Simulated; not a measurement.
# Ca3Ga5: a trial structure relaxed

Where does Ca3Ga5 go from the start given, structure listed in a database for this formula (Cmcm, No. 63)?

Method: DFT PBE, scalar-relativistic, plane waves, PAW.

## 1. The starting structure

It takes space group Cmcm (No. 63, orthorhombic). Conventional cell: a = 4.442 Å, b = 10.691 Å, c = 14.963 Å, α = 90.00°, β = 90.00°, γ = 90.00°. Ca (site symmetry m2m) has 9 Ga at 3.13 to 3.27 Å as nearest neighbours. Ca (site symmetry m) is surrounded by 11 Ga at 3.10 to 3.37 Å. Ga (site symmetry m2m) has 2 Ga at 2.63 Å as nearest neighbours. Ga (site symmetry m) is surrounded by 4 Ga at 2.62 to 2.75 Å.

Structure file:

```
Ca Ga
1.0
     2.22094   -5.34538    0.00000
     2.22094    5.34538    0.00000
     0.00000    0.00000   14.96308
Ca Ga
6 10
Direct
  0.87119 0.12881 0.75000
  0.12881 0.87119 0.25000
  0.40951 0.59049 0.10958
  0.59049 0.40951 0.89042
  0.59049 0.40951 0.60958
  0.40951 0.59049 0.39042
  0.16508 0.83492 0.75000
  0.83492 0.16508 0.25000
  0.70731 0.29269 0.40020
  0.29269 0.70731 0.59980
  0.29269 0.70731 0.90020
  0.70731 0.29269 0.09980
  0.88384 0.11616 0.53345
  0.11616 0.88384 0.46655
  0.11616 0.88384 0.03345
  0.88384 0.11616 0.96655
```

## 2. A first look at the start

Input file input.yaml:

```yaml
crystal:
  lattice:
    - [2.2209418, -5.345378655, 0.0]
    - [2.2209418, 5.345378655, 0.0]
    - [0.0, 0.0, 14.96308132]
  atoms:
    - { symbol: Ca, position: [0.8711916, 0.1288084, 0.75] }
    - { symbol: Ca, position: [0.1288084, 0.8711916, 0.25] }
    - { symbol: Ca, position: [0.40950939, 0.59049061, 0.10958089] }
    - { symbol: Ca, position: [0.59049061, 0.40950939, 0.89041911] }
    - { symbol: Ca, position: [0.59049061, 0.40950939, 0.60958089] }
    - { symbol: Ca, position: [0.40950939, 0.59049061, 0.39041911] }
    - { symbol: Ga, position: [0.1650847, 0.8349153, 0.75] }
    - { symbol: Ga, position: [0.8349153, 0.1650847, 0.25] }
    - { symbol: Ga, position: [0.70731021, 0.29268979, 0.40019842] }
    - { symbol: Ga, position: [0.29268979, 0.70731021, 0.59980158] }
    - { symbol: Ga, position: [0.29268979, 0.70731021, 0.90019842] }
    - { symbol: Ga, position: [0.70731021, 0.29268979, 0.09980158] }
    - { symbol: Ga, position: [0.88384309, 0.11615691, 0.533447] }
    - { symbol: Ga, position: [0.11615691, 0.88384309, 0.466553] }
    - { symbol: Ga, position: [0.11615691, 0.88384309, 0.033447] }
    - { symbol: Ga, position: [0.88384309, 0.11615691, 0.966553] }
basis:
  ecutwfc: 420
kpoints:
  mp_grid: { grid: [4, 4, 2] }
hamiltonian:
  xc: pbe
scf:
  occupations: { method: gaussian, width: 0.1 }
  lower_state_search: "off"
output:
  forces: true
  stress: true
  eigenvalues: true
```

The run is started by

```sh
dft run input.yaml --threads 4 --pin off --max-ram 10240MiB --backend cpu --events-out ev --progress --plain --runs-dir out
```

Log, cut to the lines that bear on the results:

```text
Warning: RAYON_NUM_THREADS=4 ignored (pool sized by the plan → 4); use --threads N
[...]
Pseudopotentials: kind: paw
Pseudopotential: Ca, paw, valence charge 10, recommended cutoff 420 eV (normal), Ca.paw
Pseudopotential: Ga, paw, valence charge 13, recommended cutoff 420 eV (normal), Ga.paw
Functional definition: PBE
[...]
Crystal: 16 atoms, lattice volume = 355.277 Å³
Basis set: ecut = 420 eV, 6965 PW (Γ), exchange–correlation on 80×80×216 points (8 copies of the dense FFT grid, shifted against one another)
Bands: 114, of which v1, the nominal top of the filled ones, is band 95 counted from 1 (94 counted from 0)
Symmetry: 8 space group operations
Space group: Cmcm (ITA 63), of the structure as read, at distance tolerance 7.1e-5 Å
k-points: 14 of 32
[...]
SCF iter   1: F=—  HF=-48739.599996 eV  |F-HF|=—  |Δ(HF+E_count)|=         —  Δρ=1.57e-3  dr2=1.32e-2  ethr=1.77e-3  ⟨swp⟩=9.9  Hψ=6971  notcnv=0  defer=5
[...]
SCF iter   9: F=-48739.601634 eV  HF=-48739.601634 eV  |F-HF|=5.16e-9  |Δ(HF+E_count)|=   2.75e-8  Δρ=1.76e-6  dr2=2.26e-8  ethr=5.26e-11  ⟨swp⟩=9.9  Hψ=7419  notcnv=0
[...]
SCF converged after 9 iterations
Free energy (F): -48739.601634 eV
[...]
E sigma→0 (E₀):  -48739.585984 eV
Entropy (-TS):   -0.031300 eV (-1.956 meV/atom)
Fermi energy:    8.844838 eV
[...]
--- Forces (eV/Å), atoms counted from 1 ---
  atom   1  Ca     0.00000000    -0.04435392     0.00000000
  atom   2  Ca     0.00000000     0.04435392     0.00000000
  atom   3  Ca     0.00000000    -0.04047963     0.02412787
  atom   4  Ca     0.00000000     0.04047963    -0.02412787
  atom   5  Ca     0.00000000     0.04047963     0.02412787
  atom   6  Ca     0.00000000    -0.04047963    -0.02412787
  atom   7  Ga     0.00000000     0.13241545     0.00000000
  atom   8  Ga     0.00000000    -0.13241545     0.00000000
[...]
--- Stress (GPa, compression-positive) ---
        2.019085       0.000000       0.000000
        0.000000       1.218718       0.000000
        0.000000       0.000000       0.842437
  P = ⅓ Tr σ = 1.3601 GPa (13.601 kbar)
--- Band table (eV; the first three rows and the last of 14) ---
[...]
```

It took 8.1 s on 4 threads of Intel Xeon 6975P-C (Granite Rapids), shared host; peak memory 1.3 GiB.

The probe gives pressure 1.4 GPa, largest force 0.13 eV/Å, gap on this mesh none (metal). The gap decides the next run's mesh: 10×10×4 points.

## 3. Full relaxation

input.yaml: that of step 2 with these lines changed.

```diff
@@ -25,3 +25,3 @@
 kpoints:
-  mp_grid: { grid: [4, 4, 2] }
+  mp_grid: { grid: [10, 10, 4] }
 hamiltonian:
@@ -30,3 +30,2 @@
   occupations: { method: gaussian, width: 0.1 }
-  lower_state_search: "off"
 output:
@@ -35 +34,6 @@
   eigenvalues: true
+relax:
+  adjacent_minimum: "off"
+  f_tol: 0.01
+  max_steps: 80
+  cell: { stress_tol: 0.05 }
```

The run is started by

```sh
dft run input.yaml --threads 4 --pin off --max-ram 10240MiB --backend cpu --events-out ev --progress --plain --runs-dir out
```

Log:

```text
Warning: RAYON_NUM_THREADS=4 ignored (pool sized by the plan → 4); use --threads N
Engine: dft, x86_64-unknown-linux-gnu
[... 4 set-up lines as earlier in the session ...]
  parameter kappa = 0.804
  parameter beta = 0.06672455060314922
  exchange = pbe_x(kappa = kappa, mu = beta*pi^2/3)
  correlation = pbe_c(beta = beta)
Crystal: 16 atoms, lattice volume = 355.277 Å³
Basis set: ecut = 420 eV, 6965 PW (Γ), exchange–correlation on 80×80×216 points (8 copies of the dense FFT grid, shifted against one another)
Bands: 114, of which v1, the nominal top of the filled ones, is band 95 counted from 1 (94 counted from 0)
[... 2 set-up lines as earlier in the session ...]
k-points: 93 of 400
Non-local potential: Ca, projectors of the file, l = 0: 3, l = 1: 2, l = 2: 2
Non-local potential: Ga, projectors of the file, l = 0: 2, l = 1: 2, l = 2: 3, l = 3: 1
PAW form: soft (Blöchl's): semilocal exchange-correlation on the pseudo side does not see the compensation charge
PAW one-centre angular grid: Ca, 110 points (default); XC on 64 Gauss nodes
PAW one-centre angular grid: Ga, 590 points (default); XC on 64 Gauss nodes
Initial density: superposition of atomic densities (neutral atoms: chi_scale 0, normalization atom), corrected by the library's trained network
Initial wavefunctions: pseudopotential atomic-orbital guess
Functional: x = pbe(κ = 0.804, μ = 0.2195149727645171), c = pbe(β = 0.06672455060314922)
SCF iter   1: F=—  HF=-48739.586387 eV  |F-HF|=—  |Δ(HF+E_count)|=         —  Δρ=1.44e-3  dr2=1.09e-2  ethr=1.77e-3  ⟨swp⟩=9.3  Hψ=45395  notcnv=0  defer=89
preconditioner: auto → Kerker (q_TF=auto, 2.458 Å⁻¹)  [metal: Δε(μ)=0.009 eV  Ē_g=15.694 eV  σ=0.100 eV  W_gap=0.05  n_scr=94 (ndim 8)  ℏωp=26.3 eV  f_vac=0.000  D(μ)=4.50/eV (n_scr^D=16)]
SCF iter   2: F=—  HF=-48739.588817 eV  |F-HF|=—  |Δ(HF+E_count)|=   2.43e-3  Δρ=9.33e-4  dr2=5.73e-3  ethr=5.76e-6  ⟨swp⟩=2.0  Hψ=14099  notcnv=0  defer=113
SCF iter   3: F=—  HF=-48739.588295 eV  |F-HF|=—  |Δ(HF+E_count)|=   5.23e-4  Δρ=3.36e-4  dr2=9.51e-4  ethr=3.02e-6  ⟨swp⟩=2.7  Hψ=17281  notcnv=0  defer=113
SCF iter   4: F=—  HF=-48739.588013 eV  |F-HF|=—  |Δ(HF+E_count)|=   2.82e-4  Δρ=1.48e-4  dr2=1.57e-4  ethr=5.00e-7  ⟨swp⟩=2.0  Hψ=16093  notcnv=0  defer=113
SCF iter   5: F=—  HF=-48739.587971 eV  |F-HF|=—  |Δ(HF+E_count)|=   4.20e-5  Δρ=8.29e-5  dr2=5.44e-5  ethr=8.27e-8  ⟨swp⟩=2.0  Hψ=16010  notcnv=0  defer=113
SCF iter   6: F=—  HF=-48739.588132 eV  |F-HF|=—  |Δ(HF+E_count)|=   1.62e-4  Δρ=1.97e-5  dr2=4.40e-6  ethr=2.87e-8  ⟨swp⟩=2.0  Hψ=11055  notcnv=0  defer=113
SCF iter   7: F=—  HF=-48739.588132 eV  |F-HF|=—  |Δ(HF+E_count)|=   9.58e-8  Δρ=1.13e-5  dr2=4.78e-7  ethr=2.32e-9  ⟨swp⟩=2.1  Hψ=14843  notcnv=0  defer=113
SCF iter   8: F=—  HF=-48739.588132 eV  |F-HF|=—  |Δ(HF+E_count)|=   9.01e-8  Δρ=5.17e-6  dr2=1.32e-7  ethr=5.26e-11  ⟨swp⟩=10.3  Hψ=51273  notcnv=0
SCF iter   9: F=-48739.588132 eV  HF=-48739.588132 eV  |F-HF|=2.06e-9  |Δ(HF+E_count)|=   7.45e-8  Δρ=1.62e-6  dr2=1.56e-8  ethr=5.26e-11  ⟨swp⟩=4.0  Hψ=34545  notcnv=0
SCF 1 converged in 9 iterations: F = -48739.588132 eV  dr2 = 1.56e-8
relax step   1: F+E_penalty+E_count = -48739.58813198 eV  Δ(F+E_penalty+E_count) = +0.000e0 eV  max|allowed force component| = 1.233e-1 eV/Å  Δτ_max = 0.0000 Å  P = +1.299 GPa  Ω = 355.277 Å³  (9 SCF iters, dr2 threshold 1.00e-7 eV, accepted)
[... 14 lines left out ...]
relax step   2: F+E_penalty+E_count = -48739.63051705 eV  Δ(F+E_penalty+E_count) = -4.239e-2 eV  max|allowed force component| = 3.921e-2 eV/Å  Δτ_max = 0.0246 Å  P = -0.019 GPa  Ω = 364.579 Å³  energy of the carried Pulay correction = -1.504e-3 eV  (7 SCF iters, dr2 threshold 1.60e-6 eV, accepted)
[... 12 lines left out ...]
relax step   3: F+E_penalty+E_count = -48739.63148386 eV  Δ(F+E_penalty+E_count) = -9.668e-4 eV  max|allowed force component| = 8.314e-3 eV/Å  Δτ_max = 0.0167 Å  P = -0.003 GPa  Ω = 364.355 Å³  energy of the carried Pulay correction = -1.468e-3 eV  (7 SCF iters, dr2 threshold 9.61e-8 eV, accepted)
[... 12 lines left out ...]
relax step   4: F+E_penalty+E_count = -48739.63291022 eV  Δ(F+E_penalty+E_count) = -1.426e-3 eV  max|allowed force component| = 8.320e-3 eV/Å  Δτ_max = 0.0000 Å  P = -0.004 GPa  Ω = 364.355 Å³  stress off target by 2.34e-2 GPa  SCF on the basis re-selected at this cell (its energy is not comparable with the rows above)  (8 SCF iters)
basis re-selected at this cell: Δ(F+E_penalty+E_count) = -1.426e-3 eV, ΔP = -0.002 GPa vs the last step (what re-selecting the basis moved, of the pressure what is left beyond the Pulay correction that the steps carried, after the strain that the cell walked since its last selection, with what the two solves' SCF thresholds leave and, on support functions, any second-order correction that the steps lacked; it is no measure of the basis error at this ecutwfc). This SCF's stress stands 2.34e-2 GPa from its target on what of the cell is left free (relax.cell.stress_tol is 5.00e-2 GPa) and its largest allowed force component is 8.32e-3 eV/Å (relax.f_tol is 1.00e-2 eV/Å): within both
SCF converged after 8 iterations
Free energy (F): -48739.632910 eV
Harris-Foulkes:  -48739.632910 eV  (|F-HF|=4.37e-11)
Internal energy: -48739.609255 eV  (E = F + TS)
E sigma→0 (E₀):  -48739.621082 eV
Entropy (-TS):   -0.023656 eV (-1.478 meV/atom)
Fermi energy:    8.622164 eV
--- Per-component energies (eV) ---
  E_band       = -1267.719888
  E_kinetic    = 2825.985067
  E_local      = -24709.368168  (includes V_loc(G=0)·N_el)
  E_nonlocal   = 4604.017503
  E_hartree    = 11040.347490
  E_xc         = -1519.779147
  E_vxc        = -1613.474802  (∫ρ·V_xc dr)
  E_paw        = -25012.342296  (= ΣΔE_a)
  E_vpaw       = -4455.573749  (= ΣTr[D̂ρ^β])
  E_aug_tail   = -0.001163  (compensation charges beyond the density's cutoff)
  E_ewald      = -15968.468541
  E_smearing   = -0.023656  (= −TS)
  E_closure    = 0.000000  (closes the sum)
  Σ components = -48739.632910   (vs F -48739.632910, Δ=0.00e0)
--- Forces (eV/Å), atoms counted from 1 ---
  atom   1  Ca     0.00000000     0.00252540     0.00000000
  atom   2  Ca     0.00000000    -0.00252540    -0.00000000
  atom   3  Ca     0.00000000    -0.00552835    -0.00048589
  atom   4  Ca     0.00000000     0.00552835     0.00048589
  atom   5  Ca     0.00000000     0.00552835    -0.00048589
  atom   6  Ca     0.00000000    -0.00552835     0.00048589
  atom   7  Ga     0.00000000    -0.00235527    -0.00000000
  atom   8  Ga     0.00000000     0.00235527     0.00000000
  atom   9  Ga     0.00000000     0.00363660     0.00831995
  atom  10  Ga     0.00000000    -0.00363660    -0.00831995
  atom  11  Ga     0.00000000    -0.00363660     0.00831995
  atom  12  Ga     0.00000000     0.00363660    -0.00831995
  atom  13  Ga     0.00000000     0.00441731     0.00445239
  atom  14  Ga     0.00000000    -0.00441731    -0.00445239
  atom  15  Ga     0.00000000    -0.00441731     0.00445239
  atom  16  Ga     0.00000000     0.00441731    -0.00445239
  max |Σ_I F_I| component: 2.78e-17 eV/Å
--- Stress (GPa, compression-positive) ---
       -0.023357       0.000000      -0.000000
        0.000000       0.000774       0.000000
       -0.000000       0.000000       0.010045
  P = ⅓ Tr σ = -0.0042 GPa (-0.042 kbar)
--- Band table (eV; the first three rows and the last of 93) ---
  k-point 0: bands = ["-32.6058", "-32.6057", "-32.5222", "-32.5220", "-32.5186", "-32.5184", "-13.6724", "-13.6707", "-13.6429", "-13.6410", "-13.6369", "-13.6368", "-13.5963", "-13.5929", "-13.5909", "-13.5801", "-13.5660", "-13.5594", "-13.5384", "-13.5379", "-13.5328", "-13.5322", "-13.5257", "-13.5140", "-6.1958", "-6.1954", "-6.1780", "-6.1758", "-6.1649", "-6.1617", "-6.1502", "-6.1474", "-6.1337", "-6.1329", "-6.1199", "-6.1150", "-6.0866", "-6.0767", "-6.0706", "-6.0704", "-6.0398", "-6.0392", "-6.0390", "-6.0310", "-6.0210", "-6.0193", "-6.0100", "-5.9834", "-5.9828", "-5.9739", "-5.9581", "-5.9578", "-5.9525", "-5.9404", "-5.9216", "-5.9118", "-5.9045", "-5.8958", "-5.8934", "-5.8930", "-5.8774", "-5.8643", "-5.8451", "-5.8363", "-5.7403", "-5.7361", "-5.7287", "-5.7274", "-5.7268", "-5.7262", "-5.7171", "-5.7142", "-5.7051", "-5.7034", "-0.7795", "-0.5475", "0.7468", "1.8173", "2.2093", "3.1515", "4.5741", "4.6535", "4.8564", "5.8448", "6.3328", "6.4278", "7.2098", "7.2147", "7.2526", "7.3401", "7.6687", "7.8204", "8.0093", "8.4621", "8.5344", "8.9559", "9.0066", "9.3180", "9.3473", "9.4785", "9.5561", "10.0168", "10.4521", "10.4760", "10.5404", "10.5427", "10.5946", "10.6495", "10.7834", "11.3268", "11.5625", "12.0024", "12.1499", "12.2384"]
[... 3 lines left out ...]
--- Relaxed structure (3 steps of the walk, 3 accepted, 1 SCFs on fresh bases) ---
  F+E_penalty+E_count = -48739.63291022 eV   max|allowed force component| = 8.320e-3 eV/Å   (the final SCF, on the basis selected at the relaxed cell)
  cell:  # Å, volume = 364.3550 Å³
    - [2.2369460717096095, -5.412896186581248, 0.0]
    - [2.2369460717096095, 5.412896186581248, 0.0]
    - [0.0, 0.0, 15.0455995095496]
  atoms:
    - { symbol: Ca, position: [0.8690132294051666, 0.13098677059483343, 0.7499999999999999] }
    - { symbol: Ca, position: [0.13098677059483343, 0.8690132294051666, 0.25] }
    - { symbol: Ca, position: [0.4115269414363437, 0.5884730585636563, 0.10966409436758146] }
    - { symbol: Ca, position: [0.5884730585636563, 0.4115269414363437, 0.8903359056324185] }
    - { symbol: Ca, position: [0.5884730585636563, 0.4115269414363437, 0.6096640943675815] }
    - { symbol: Ca, position: [0.4115269414363437, 0.5884730585636563, 0.39033590563241854] }
    - { symbol: Ga, position: [0.16122484636390455, 0.8387751536360954, 0.7499999999999999] }
    - { symbol: Ga, position: [0.8387751536360954, 0.16122484636390455, 0.25] }
    - { symbol: Ga, position: [0.7080304107506425, 0.2919695892493577, 0.39994818681582894] }
    - { symbol: Ga, position: [0.2919695892493577, 0.7080304107506425, 0.6000518131841709] }
    - { symbol: Ga, position: [0.2919695892493577, 0.7080304107506425, 0.8999481868158291] }
    - { symbol: Ga, position: [0.7080304107506425, 0.2919695892493577, 0.10005181318417099] }
    - { symbol: Ga, position: [0.8843705370727535, 0.11562946292724657, 0.5339589488932376] }
    - { symbol: Ga, position: [0.11562946292724657, 0.8843705370727535, 0.4660410511067623] }
    - { symbol: Ga, position: [0.11562946292724657, 0.8843705370727535, 0.03395894889323766] }
    - { symbol: Ga, position: [0.8843705370727535, 0.11562946292724657, 0.9660410511067623] }
```

It took 3.7 min on 4 threads of Intel Xeon 6975P-C (Granite Rapids), shared host; peak memory 2.9 GiB.

The steps of the relaxation:

| step | energy from step 1 (eV/cell) | largest force component (eV/Å) | pressure (GPa) | volume (Å³) |
| --- | --- | --- | --- | --- |
| 1 | 0.0000 | 0.1233 | 1.30 | 355.28 |
| 2 | -0.0424 | 0.0392 | -0.02 | 364.58 |
| 3 | -0.0434 | 0.0083 | 0.00 | 364.35 |
| 4 | -0.0448 | 0.0083 | 0.00 | 364.35 |

Step 1 is the start. Step 4 repeats the geometry before it on a plane-wave basis chosen anew for that cell, so its energy need not be comparable with the rows above.

Lengths and angles in the start's conventional setting:

|  | before | after | change |
| --- | --- | --- | --- |
| a (Å) | 4.442 | 4.474 | +0.7 % |
| b (Å) | 10.691 | 10.826 | +1.3 % |
| c (Å) | 14.963 | 15.046 | +0.6 % |
| volume (Å³/atom) | 22.20 | 22.77 | +2.6 % |
| shortest distance (Å) | 2.621 | 2.645 | +0.9 % |
| space group (0.01 Å) | Cmcm | Cmcm | same |

Forces and stress were held to the start's 8 operations: a distortion of lower symmetry was not tested.

## 4. Results

Formation energies count from the elements, computed with the same settings in runs not shown here.

```
                          quantity                                                                        value
               cell (conventional)  a = 4.474 Å, b = 10.826 Å, c = 15.046 Å, α = 90.00°, β = 90.00°, γ = 90.00°
                       space group                                                                Cmcm (No. 63)
                            volume                                                                22.77 Å³/atom
                   gap on the mesh                                                                 none (metal)
formation energy from the elements                                                               -0.516 eV/atom
```

The space group stayed Cmcm, and from the first guess the volume went from 22.20 to 22.77 Å³/atom. With -0.52 eV/atom it lies under the elements, which doesn't yet make it stable against other compounds of them.
